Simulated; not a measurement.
# In3GaN4: a line through a two-coordinate scan, part 2 of 2

One line of a two-coordinate grid on In₃GaN₄ (P3m1, No. 156; 8 atoms in the cell): shift of N5 along [0 0 1] is varied, at c/a of the conventional cell at fixed volume = 3.259.

DFT PBEsol, scalar-relativistic, plane waves, PAW. Earlier steps stand in the parts before.

## Step 6: The run at (0.077 Å, 3.259)

Contents of input.yaml:

```yaml
crystal:
  lattice:
    - [3.4471776018, 0.0, 0.0]
    - [-1.7235888009, 2.9853433745, 0.0]
    - [0.0, 0.0, 11.2359364519]
  atoms:
    - { symbol: In, position: [0.0, 0.0, 0.7493479481] }
    - { symbol: In, position: [0.3333333333, 0.6666666667, 0.0086619468] }
    - { symbol: In, position: [0.3333333333, 0.6666666667, 0.4898340215] }
    - { symbol: Ga, position: [0.0, 0.0, 0.2468741492] }
    - { symbol: "N", position: [0.0, 0.0, 0.081983457] }
    - { symbol: "N", position: [0.0, 0.0, 0.5578120629] }
    - { symbol: "N", position: [0.3333333333, 0.6666666667, 0.2960726378] }
    - { symbol: "N", position: [0.3333333333, 0.6666666667, 0.8170914881] }
basis:
  ecutwfc: 520.0
kpoints:
  mp_grid: { grid: [15, 15, 4] }
hamiltonian:
  xc: pbesol
  pseudopotentials: { kind: paw, paw: { folder: soft_1 } }
scf:
  occupations: { method: gaussian, width: 0.15 }
output:
  forces: true
  stress: true
  eigenvalues: true
  write_density: true
  write_potential: true
  elf: true
  volumetric_format: npy
```

Launch:

```bash
dft run input.yaml --threads 4 --pin off --max-ram 8192MiB --backend cpu --events-out ev --progress --plain --runs-dir out
```

Log (excerpt; [...] marks lines left out):

```text
Warning: <dir> the record states the generating functional pbe (its physics header spells it `PBE`), which answers neither for hamiltonian.xc's functional nor for the pbesol family's — results may be inconsistent (PPs are generated against a specific XC)
[...]
Warning: RAYON_NUM_THREADS=4 ignored (pool sized by the plan → 4); use --threads N
[...]
Pseudopotentials: kind: paw
Pseudopotential: In, paw, valence charge 13, recommended cutoff 420 eV (normal), <dir>
Pseudopotential: Ga, paw, valence charge 13, recommended cutoff 420 eV (normal), <dir>
Pseudopotential: N, paw, valence charge 5, recommended cutoff 420 eV (normal), <dir>
Functional definition: PBEsol
[...]
Crystal: 8 atoms, lattice volume = 115.629 Å³
Basis set: ecut = 520 eV, 3089 PW (Γ), exchange–correlation on 54×54×180 points (8 copies of the dense FFT grid, shifted against one another)
Bands: 44, of which v1, the nominal top of the filled ones, is band 36 counted from 1 (35 counted from 0)
Symmetry: 6 space group operations
[...]
SCF iter   9: F=-21834.175466 eV  HF=-21834.175466 eV  |F-HF|=1.24e-9  |Δ(HF+E_count)|=   2.45e-7  Δρ=4.52e-6  dr2=2.65e-8  ethr=1.39e-10  ⟨swp⟩=15.3  Hψ=33416  notcnv=0
[...]
SCF converged after 9 iterations
Free energy (F): -21834.175466 eV
[...]
E sigma→0 (E₀):  -21834.175195 eV
Entropy (-TS):   -0.000541 eV (-0.068 meV/atom)
Fermi energy:    9.686573 eV
[...]
--- Forces (eV/Å), atoms counted from 1 ---
  atom   1  In     0.00000000    -0.00000000    -0.13413233
  atom   2  In     0.00000000     0.00000000     0.44133925
  atom   3  In     0.00000000     0.00000000    -0.15072209
  atom   4  Ga     0.00000000     0.00000000     1.01593894
  atom   5  N     -0.00000000    -0.00000000    -1.68317640
  atom   6  N      0.00000000    -0.00000000     0.14849266
  atom   7  N      0.00000000     0.00000000     0.19848487
  atom   8  N     -0.00000000     0.00000000     0.16377855
[...]
--- Stress (GPa, compression-positive) ---
       -0.674127       0.000000       0.000000
        0.000000      -0.674127      -0.000000
        0.000000      -0.000000       1.897579
  P = ⅓ Tr σ = 0.1831 GPa (1.831 kbar)
--- Band table (eV; the first three rows and the last of 100) ---
[...]
```

Run time: 44 s. Hardware: 4 threads of Arm Neoverse N1, shared host; peak memory 0.8 GiB.

Energy on the map's scale: 8 meV/atom.

## Step 7: Grid point (0.155 Å, 3.259)

input.yaml, as its differences from that of step 6:

```diff
@@ -10,3 +10,3 @@
     - { symbol: Ga, position: [0.0, 0.0, 0.2468741492] }
-    - { symbol: "N", position: [0.0, 0.0, 0.081983457] }
+    - { symbol: "N", position: [0.0, 0.0, 0.0888720684] }
     - { symbol: "N", position: [0.0, 0.0, 0.5578120629] }
@@ -27,5 +27 @@
   eigenvalues: true
-  write_density: true
-  write_potential: true
-  elf: true
-  volumetric_format: npy
```

Launch:

```bash
dft run input.yaml --threads 4 --pin off --max-ram 8192MiB --backend cpu --events-out ev --progress --plain --runs-dir out
```

Log (excerpt; [...] marks lines left out):

```text
Warning: <dir> the record states the generating functional pbe (its physics header spells it `PBE`), which answers neither for hamiltonian.xc's functional nor for the pbesol family's — results may be inconsistent (PPs are generated against a specific XC)
[...]
Warning: RAYON_NUM_THREADS=4 ignored (pool sized by the plan → 4); use --threads N
[...]
[... 5 set-up lines as earlier in the session ...]
[...]
Crystal: 8 atoms, lattice volume = 115.629 Å³
Basis set: ecut = 520 eV, 3089 PW (Γ), exchange–correlation on 54×54×180 points (8 copies of the dense FFT grid, shifted against one another)
Bands: 44, of which v1, the nominal top of the filled ones, is band 36 counted from 1 (35 counted from 0)
[... 1 set-up line as earlier in the session ...]
[...]
SCF iter   9: F=-21833.962264 eV  HF=-21833.962264 eV  |F-HF|=1.89e-9  |Δ(HF+E_count)|=   2.00e-7  Δρ=4.35e-6  dr2=2.34e-8  ethr=1.39e-10  ⟨swp⟩=9.2  Hψ=19252  notcnv=0
[...]
SCF converged after 9 iterations
Free energy (F): -21833.962264 eV
[...]
E sigma→0 (E₀):  -21833.961988 eV
Entropy (-TS):   -0.000551 eV (-0.069 meV/atom)
Fermi energy:    9.700763 eV
[...]
--- Forces (eV/Å), atoms counted from 1 ---
  atom   1  In     0.00000000    -0.00000000    -0.26490486
  atom   2  In     0.00000000     0.00000000     0.90447386
  atom   3  In     0.00000000     0.00000000    -0.29518473
  atom   4  Ga     0.00000000     0.00000000     2.56815051
  atom   5  N      0.00000000    -0.00000000    -3.93351648
  atom   6  N      0.00000000     0.00000000     0.29344424
  atom   7  N      0.00000000     0.00000000     0.41071944
  atom   8  N      0.00000000     0.00000000     0.31681436
[...]
--- Stress (GPa, compression-positive) ---
       -1.209398       0.000000       0.000000
        0.000000      -1.209398      -0.000000
        0.000000      -0.000000       4.851157
  P = ⅓ Tr σ = 0.8108 GPa (8.108 kbar)
--- Band table (eV; the first three rows and the last of 100) ---
[...]
```

It took 33 s on 4 threads of Arm Neoverse N1, shared host; peak memory 0.78 GiB.

On the map this point reads 34 meV/atom.

## Step 8: The line in numbers

The summary covers parts 1 to 2.

| shift of N5 along [0 0 1], its symmetry partners moved as symmetry demands (measured in the relaxed cell) (Å) | step | energy (meV/atom) | slope (meV/atom per Å) | pressure (GPa) | largest force on an atom (eV/Å) |
| --- | --- | --- | --- | --- | --- |
| −0.232 | 3 | 48 | −357 | 1.09 | 2.9 |
| −0.155 | 4 | 23 | −274 | 0.54 | 2.2 |
| −0.077 | 5 | 6 | −158 | 0.15 | 1.3 |
| 0.000 | – | 0 | 0 | 0.00 | 0.0 |
| 0.077 | 6 | 8 | 210 | 0.18 | 1.7 |
| 0.155 | 7 | 34 | 492 | 0.81 | 3.9 |
| 0.232 | – | 86 | 866 | 2.01 | 6.9 |

Energies count from the relaxed crystal. Rows without a step come from runs not printed here or follow by symmetry. Slopes come from the forces (and the stress, where the cell changes), not from differences of energies.

**Reading.** The lowest point of the line is at 0.000 Å, 0 meV/atom from the zero. Energies and slopes round the minimum, fitted together, put the minimum at 0.0000 Å, with a curvature of about 2400 meV/atom per Å². The well is lopsided: two grid steps out, the energy rises by 23 meV/atom towards smaller values and 34 meV/atom towards larger ones. The highest point computed, at 0.232 Å, lies 86 meV/atom above the lowest. This is one cut through a surface in two coordinates; it holds the lowest point sampled, which need not be a minimum. With the other coordinates free, the energies away from the reference would be the same or lower. The final runs have no spin polarisation, so no magnetic state was tried and one may lie lower.
